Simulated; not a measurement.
# C4H11AlO: a spread of methods and bases, part 2 of 2

Gaussian basis; the settings change from run to run.

## (6) B97M-V/def2-mTZVP

This run has coordinates scaled by 1.25.

Contents of in.yaml:

```yaml
crystal:
  periodic: [false, false, false]
  atoms:
    - {symbol: C, position_ang: [-0.481877, -2.194691, -0.395349]}
    - {symbol: C, position_ang: [-0.003873, -0.366794, -0.178709]}
    - {symbol: C, position_ang: [1.882346, -0.194058, 0.020751]}
    - {symbol: C, position_ang: [-0.607647, 0.657246, -1.666808]}
    - {symbol: O, position_ang: [-0.801593, 0.210008, 1.289124]}
    - {symbol: Al, position_ang: [-0.938814, 1.997357, 2.394376]}
    - {symbol: H, position_ang: [0.094787, -2.724892, -1.514032]}
    - {symbol: H, position_ang: [-1.836941, -2.315644, -0.504771]}
    - {symbol: H, position_ang: [-0.075539, -2.917785, 0.688571]}
    - {symbol: H, position_ang: [2.228891, 1.118387, 0.182695]}
    - {symbol: H, position_ang: [2.540189, -0.672643, -1.076192]}
    - {symbol: H, position_ang: [2.305307, -0.894964, 1.113869]}
    - {symbol: H, position_ang: [-0.271072, 1.973040, -1.510973]}
    - {symbol: H, position_ang: [-0.048539, 0.212966, -2.830898]}
    - {symbol: H, position_ang: [-1.965406, 0.564895, -1.780693]}
    - {symbol: H, position_ang: [-2.062542, 1.915869, 4.013438]}
    - {symbol: H, position_ang: [0.018450, 3.631206, 1.805721]}
basis:
  gaussian: {orbitals: def2-mTZVP}
hamiltonian: {xc: {name: B97M-V}}
output: {forces: true}
```

Started as:

```console
$ dft run in.yaml --threads 2 --pin off --events-out ev --progress --plain --max-ram 32768MiB --backend cpu
```

The program printed (excerpt; [...] marks lines left out):

```text
Functional definition: B97M-V
  name "B97M-V"
  cite "Mardirossian & Head-Gordon, J. Chem. Phys. 142, 074111 (2015) doi:10.1063/1.4907719"
  cite "Becke, J. Chem. Phys. 107, 8554 (1997) doi:10.1063/1.475007"
  cite "Vydrov & Van Voorhis, J. Chem. Phys. 133, 244103 (2010) doi:10.1063/1.3521275"
  # Of w^i u^j: cxij and so on, Table III.
[...]
  gx(w, u) = cx00 + cx01*u + cx02*u^2 + (cx10 + cx11*u)*w
  gss(w, u) = css00 + css02*u^2 + css10*w + (css32*w^3 + css42*w^4)*u^2
  gos(w, u) = cos00 + cos01*u + cos03*u^3 + cos10*w + cos32*w^3*u^2
[...]
      + integral(e_c_pw_mod_opposite_spin*gos(b97_w_opposite, b97_u_opposite)) + vv10(b, c)
1603 factors; their error is unknown
[...]
mean field -12957.66512603 eV, -476.1854103607 hartree, gradient 2.1e-5 eV, S^2 0.000000; 0 other end points of the search recorded, 0 dependent functions left out
[...]
Atom 7 at    -1.836941    -2.315644    -0.504771 Å, force     4.429601     0.520510     0.366518 eV/Å
Atom 8 at    -0.075539    -2.917785     0.688571 Å, force    -1.281561     2.473027    -3.502718 eV/Å
Atom 9 at     2.228891     1.118387     0.182695 Å, force    -1.248643    -4.215057    -0.520296 eV/Å
Atom 10 at     2.540189    -0.672643    -1.076192 Å, force    -2.240998     1.499344     3.461209 eV/Å
Atom 11 at     2.305307    -0.894964     1.113869 Å, force    -1.491359     2.261676    -3.532052 eV/Å
Atom 12 at    -0.271072     1.973040    -1.510973 Å, force    -1.044341    -4.284726    -0.384082 eV/Å
Atom 13 at    -0.048539     0.212966    -2.830898 Å, force    -1.724411     1.320790     3.812185 eV/Å
Atom 14 at    -1.965406     0.564895    -1.780693 Å, force     4.419405     0.241615     0.474153 eV/Å
Atom 15 at    -2.062542     1.915869     4.013438 Å, force     1.455681     0.023034    -2.139363 eV/Å
Atom 16 at     0.018450     3.631206     1.805721 Å, force    -1.211125    -2.042850     0.756848 eV/Å
Dipole moment:     0.104128     0.031154    -0.137978 e Å
```

It took 19 s on 2 threads, shared host.

Largest force 4.475 eV/Å, dipole 0.84 D.

## (7) B3LYP5/aug-cc-pVDZ

Options: a point charge of 0.50 e beside it.

Contents of in.yaml:

```yaml
crystal:
  periodic: [false, false, false]
  atoms:
    - {symbol: C, position_ang: [-0.385502, -1.755752, -0.316279]}
    - {symbol: C, position_ang: [-0.003098, -0.293435, -0.142967]}
    - {symbol: C, position_ang: [1.505877, -0.155246, 0.016601]}
    - {symbol: C, position_ang: [-0.486117, 0.525796, -1.333447]}
    - {symbol: O, position_ang: [-0.641274, 0.168006, 1.031299]}
    - {symbol: Al, position_ang: [-0.751051, 1.597886, 1.915501]}
    - {symbol: H, position_ang: [0.075830, -2.179914, -1.211226]}
    - {symbol: H, position_ang: [-1.469553, -1.852516, -0.403817]}
    - {symbol: H, position_ang: [-0.060431, -2.334228, 0.550857]}
    - {symbol: H, position_ang: [1.783113, 0.894710, 0.146156]}
    - {symbol: H, position_ang: [2.032151, -0.538115, -0.860954]}
    - {symbol: H, position_ang: [1.844246, -0.715971, 0.891096]}
    - {symbol: H, position_ang: [-0.216858, 1.578432, -1.208778]}
    - {symbol: H, position_ang: [-0.038831, 0.170373, -2.264718]}
    - {symbol: H, position_ang: [-1.572325, 0.451916, -1.424554]}
    - {symbol: H, position_ang: [-1.650034, 1.532695, 3.210751]}
    - {symbol: H, position_ang: [0.014760, 2.904965, 1.444577]}
basis:
  gaussian: {orbitals: aug-cc-pVDZ, point_charges: [{charge: 0.50, position_ang: [5.482, -0.598, 0.781]}]}
hamiltonian: {xc: {name: B3LYP5}}
output: {forces: true}
```

Same command.

The program printed (excerpt; [...] marks lines left out):

```text
Functional definition: B3LYP5
  name "B3LYP5"
  cite "Stephens, Devlin, Chabalowski & Frisch, J. Phys. Chem. 98, 11623 (1994) doi:10.1021/j100096a001"
  cite "Becke, Phys. Rev. A 38, 3098 (1988) doi:10.1103/PhysRevA.38.3098"
  cite "Lee, Yang & Parr, Phys. Rev. B 37, 785 (1988) doi:10.1103/PhysRevB.37.785"
  cite "Vosko, Wilk & Nusair, Can. J. Phys. 58, 1200 (1980) doi:10.1139/p80-159"
[...]
2156 factors; their error is unknown
[...]
mean field -12968.35847171 eV, -476.5783835663 hartree, gradient 5.2e-5 eV, S^2 0.000000; 0 other end points of the search recorded, 0 dependent functions left out
[...]
reference -12968.35890722 eV, -476.5783995710 hartree; 28, 28 occupied and 213, 213 virtual orbitals, 2156 factors
Total energy: -12968.35890722 eV, -476.5783995710 hartree
Atom 0 at    -0.385502    -1.755752    -0.316279 Å, force    -0.019448    -0.137615     0.005402 eV/Å
[...]
Atom 7 at    -1.469553    -1.852516    -0.403817 Å, force    -0.189861    -0.038912    -0.014448 eV/Å
Atom 8 at    -0.060431    -2.334228     0.550857 Å, force     0.041218    -0.147912     0.177067 eV/Å
Atom 9 at     1.783113     0.894710     0.146156 Å, force     0.055642     0.213110     0.025648 eV/Å
Atom 10 at     2.032151    -0.538115    -0.860954 Å, force     0.097613    -0.093573    -0.238038 eV/Å
Atom 11 at     1.844246    -0.715971     0.891096 Å, force     0.050684    -0.145516     0.240051 eV/Å
Atom 12 at    -0.216858     1.578432    -1.208778 Å, force     0.025963     0.198557    -0.004606 eV/Å
Atom 13 at    -0.038831     0.170373    -2.264718 Å, force     0.074892    -0.065974    -0.204595 eV/Å
Atom 14 at    -1.572325     0.451916    -1.424554 Å, force    -0.186457    -0.004526    -0.025641 eV/Å
Atom 15 at    -1.650034     1.532695     3.210751 Å, force     0.007948    -0.016171     0.012049 eV/Å
Atom 16 at     0.014760     2.904965     1.444577 Å, force     0.065979     0.007360    -0.023662 eV/Å
Dipole moment:    -0.050604     0.017082    -0.212182 e Å
```

Wall time 19 s (2 threads, shared host); peak memory 1 GiB.

Largest force 1.090 eV/Å, dipole 1.05 D.

## (8) wB97X-V/aug-pcseg-2

Options: charge +1, multiplicity 2, finite nuclei, high accuracy.

Changes to in.yaml since step 7:

```diff
@@ -21,4 +21,6 @@
 basis:
-  gaussian: {orbitals: aug-cc-pVDZ, point_charges: [{charge: 0.50, position_ang: [5.482, -0.598, 0.781]}]}
-hamiltonian: {xc: {name: B3LYP5}}
-output: {forces: true}
+  gaussian: {orbitals: aug-pcseg-2, nuclear_model: gaussian}
+total_charge: 1
+magnetization: {spin_polarized: true, initial_magnetization: 1}
+hamiltonian: {xc: {name: wB97X-V}}
+accuracy: high
```

Started as:

```console
$ dft run in.yaml --threads 2 --pin off --events-out ev --progress --plain --max-ram 32768MiB --backend cuda --devices 0, --max-vram 18GiB
```

The program printed (excerpt; [...] marks lines left out):

```text
Functional definition: wB97X-V
  name "wB97X-V"
  cite "Mardirossian & Head-Gordon, Phys. Chem. Chem. Phys. 16, 9904 (2014) doi:10.1039/C3CP54374A"
  cite "Becke, J. Chem. Phys. 107, 8554 (1997) doi:10.1063/1.475007"
  cite "Vydrov & Van Voorhis, J. Chem. Phys. 133, 244103 (2010) doi:10.1063/1.3521275"
[...]
      + integral(e_c_pw_opposite_spin*poly(b97_u_opposite, cos0, cos1)) + vv10(b, c)
7850 factors; integrals over basis functions are off by at most 3.8e-9 eV
1132 factors; integrals over basis functions are off by at most 2.8e-9 eV
[...]
mean field -12962.67520827 eV, -476.3695274871 hartree, gradient 5.8e-8 eV, S^2 0.758811; 4 other end points of the search recorded, 0 dependent functions left out
reference -12962.67520787 eV, -476.3695274724 hartree; 28, 27 occupied and 505, 506 virtual orbitals, 7850 factors
Total energy: -12962.67520787 eV, -476.3695274724 hartree
```

Wall time 79 s (1 × H100 (card shared with other runs) with 2 threads, shared host); peak host memory 2.4 GiB.

⟨S²⟩ 0.759.

## (9) B97M-V/aug-cc-pVTZ

Set apart from the defaults: finite nuclei.

Changes to in.yaml since step 8:

```diff
@@ -21,6 +21,3 @@
 basis:
-  gaussian: {orbitals: aug-pcseg-2, nuclear_model: gaussian}
-total_charge: 1
-magnetization: {spin_polarized: true, initial_magnetization: 1}
-hamiltonian: {xc: {name: wB97X-V}}
-accuracy: high
+  gaussian: {orbitals: aug-cc-pVTZ, nuclear_model: gaussian}
+hamiltonian: {xc: {name: B97M-V}}
```

Launched as before.

The program printed (excerpt; [...] marks lines left out):

```text
Functional definition: B97M-V
  name "B97M-V"
  cite "Mardirossian & Head-Gordon, J. Chem. Phys. 142, 074111 (2015) doi:10.1063/1.4907719"
  cite "Becke, J. Chem. Phys. 107, 8554 (1997) doi:10.1063/1.475007"
  cite "Vydrov & Van Voorhis, J. Chem. Phys. 133, 244103 (2010) doi:10.1063/1.3521275"
  # Of w^i u^j: cxij and so on, Table III.
[...]
  gx(w, u) = cx00 + cx01*u + cx02*u^2 + (cx10 + cx11*u)*w
  gss(w, u) = css00 + css02*u^2 + css10*w + (css32*w^3 + css42*w^4)*u^2
  gos(w, u) = cos00 + cos01*u + cos03*u^3 + cos10*w + cos32*w^3*u^2
[...]
      + integral(e_c_pw_mod_opposite_spin*gos(b97_w_opposite, b97_u_opposite)) + vv10(b, c)
2063 factors; their error is unknown
[...]
mean field -12973.58303304 eV, -476.7703826538 hartree, gradient 2.8e-5 eV, S^2 0.000000; 0 other end points of the search recorded, 0 dependent functions left out
reference -12973.58314800 eV, -476.7703868785 hartree; 28, 28 occupied and 505, 505 virtual orbitals, 2063 factors
Total energy: -12973.58314800 eV, -476.7703868785 hartree
```

Wall time 15 s (1 × H100 (card shared with other runs) with 2 threads, shared host); peak host memory 1.2 GiB.

## (10) CCSD/aug-cc-pVDZ

This run has unrestricted orbitals, relativity set to none, correlated electrons set to outside_noble_gas, the search for lower states set to light.

Changes to in.yaml since step 9:

```diff
@@ -21,3 +21,6 @@
 basis:
-  gaussian: {orbitals: aug-cc-pVTZ, nuclear_model: gaussian}
-hamiltonian: {xc: {name: B97M-V}}
+  gaussian: {orbitals: aug-cc-pVDZ}
+magnetization: {spin_polarized: true, initial_magnetization: 0}
+hamiltonian: {xc: {name: HF}, pseudopotentials: {relativity: none}}
+correlation: {method: ccsd, electrons: outside_noble_gas}
+scf: {lower_state_search: light}
```

Same command.

The program printed (excerpt; [...] marks lines left out):

```text
Functional definition: HF
  name "HF"
  cite "Fock, Z. Phys. 61, 126 (1930) doi:10.1007/BF01340294"
  parent pbe
[...]
2365 factors; integrals over basis functions are off by at most 7.7e-4 eV
[...]
mean field -12917.92984038 eV, -474.7251655467 hartree, gradient 1.6e-6 eV, S^2 0.000000; 0 other end points of the search recorded, 0 dependent functions left out
10 core orbitals not correlated: weight in the atoms' cores, before any rotation towards them, 1.000 or more for the frozen orbitals, at most 0.000 for the correlated occupied ones
reference -12917.92984038 eV, -474.7251655467 hartree; 18, 18 occupied and 213, 213 virtual orbitals, 2365 factors
second order -23.79577036 eV of doubles, -0.00000000 eV of singles
cycle   1  -24.90021583 eV  change    -1.1e0 eV  update   1.2e-1
[...]
cycle  10  -25.73929656 eV  change   -2.8e-6 eV  update   1.7e-5
Total energy: -12943.66913694 eV, -475.6710672485 hartree
```

Run time: 13 s. Hardware: 1 × H100 (card shared with other runs) with 2 threads, shared host; peak host memory 1.3 GiB.

⟨S²⟩ 0.000, T1 0.012.

## (11) All runs side by side

```csv
level,charge,multiplicity,geometry,functions,energy (eV),time
PBEsol/def2-mTZVPP,-1,2,relaxed,177,-12922.613,7 s
wB97X/x2c-TZVPPall,-1,2,"relaxed, point charge",351,-12989.103,18 s
PBE0-DH/cc-pVTZ-DK,0,1,relaxed,338,-12979.157,33 s
wPBEh/6-31G,0,1,relaxed,80,-12960.155,4.1 s
B97M-V/def2-mTZVP,0,1,scaled,155,-12957.665,19 s
B3LYP5/aug-cc-pVDZ,0,1,"relaxed, point charge",241,-12968.359,19 s
wB97X-V/aug-pcseg-2,1,2,relaxed,533,-12962.675,79 s
B97M-V/aug-cc-pVTZ,0,1,relaxed,533,-12973.583,15 s
CCSD/aug-cc-pVDZ,0,1,relaxed,241,-12943.669,13 s
```

## (12) Summary of results

The summary covers parts 1 to 2.

```
                                         quantity                      value
                                             runs                          9
                                         quickest         wPBEh/6-31G, 4.1 s
                                          slowest  wB97X-V/aug-pcseg-2, 79 s
spread of total energies, same state and geometry                    35.5 eV
```

In words: wB97X-V/aug-pcseg-2 took 19 times as long as wPBEh/6-31G. The jobs differ in tasks and options as well as level. The totals spread over 35 eV; they can't be compared across methods or bases. Some of these runs are scalar-relativistic and others not, which shifts the totals of all-electron atoms past neon by eV; core potentials, where a basis has them, take the core out of the total altogether. At the PBE0-D4/def2-TZVP geometry and in the same state, runs without warnings or point charges leave forces up to 0.28 eV/Å (PBE0-DH/cc-pVTZ-DK), against 4.5 eV/Å where the atoms were moved.

Hardware for the timed runs behind this: 2 threads (processor not recorded), plus one NVIDIA H100 GPU for 5 of the runs. Some GPUs were shared, and the program was a development build.
